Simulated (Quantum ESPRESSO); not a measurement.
# HfTeS under changes of volume

One of the cells (27.761 Å³/atom); the others are scaled copies at fixed shape and fractional positions:

```
CELL_PARAMETERS angstrom
3.81538 0.00000 0.00000
-1.90769 3.30422 0.00000
0.00000 0.00000 6.60612
ATOMIC_POSITIONS crystal
Hf 0.33333 0.66667 0.02986
Te 0.00000 0.00000 0.74743
S 0.66667 0.33333 0.22271
```

The cell comes from a database or a generator and needn't be the stable form of this composition.

```yaml
Program: Quantum ESPRESSO 7.5
Functional: PBEsol
Potentials_or_basis: GBRV 1.5 PBEsol
Cutoff: 612 eV
Density_cutoff: 4898 eV
k_mesh: 8 × 8 × 4
Occupations: fermi-dirac, width 0.05 eV
Spin: no spin polarisation
```

| volume (Å³/atom) | energy over the lowest point (meV/atom) | pressure (GPa) | largest force (eV/Å) |
| --- | --- | --- | --- |
| 26.095 | 8.23 | 2.9 | 0.859 |
| 26.650 | 1.14 | 1.1 | 0.570 |
| 27.206 | 0.00 | -0.5 | 0.299 |
| 27.761 | 4.20 | -2.0 | 0.113 |
| 28.316 | ? | ? | ? |
| 28.871 | 26.43 | -4.5 | 0.450 |
| 29.426 | 43.65 | -5.6 | 0.621 |

Task: What does the run at 28.316 Å³/atom give?

Result: Energy over the lowest point 13.14 meV/atom; pressure -3.3 GPa; largest force 0.266 eV/Å.

Worked out: A Birch-Murnaghan fit of order 3 (a polynomial in V^(-2/3)) to the other rows has its minimum at 27.04 Å³/atom with B0 = V·E''(V) = 77 GPa and B' = 4.1 at fixed shape and positions, which overstates the stiffness. It gives 13.15 meV/atom at 28.316 Å³/atom, against the run's 13.14, and -dE/dV = -3.2 GPa, against -3.3.

Energies are extrapolated to zero smearing.

Caveats: this functional lacks dispersion, which binds the layers, so the pressure and a relaxed spacing across them are unreliable.

Timing: 7 timed runs behind this (PBEsol single point; inputs of 3 atoms) took 34 to 38 s of wall time each (median 35 s), on 2 MPI ranks of Arm Neoverse V1. Launch command: `OMP_NUM_THREADS=1 mpirun -n 2 pw.x -nk 2 -in pw.in > pw.out`. The hosts were shared with other jobs, which can slow a run.
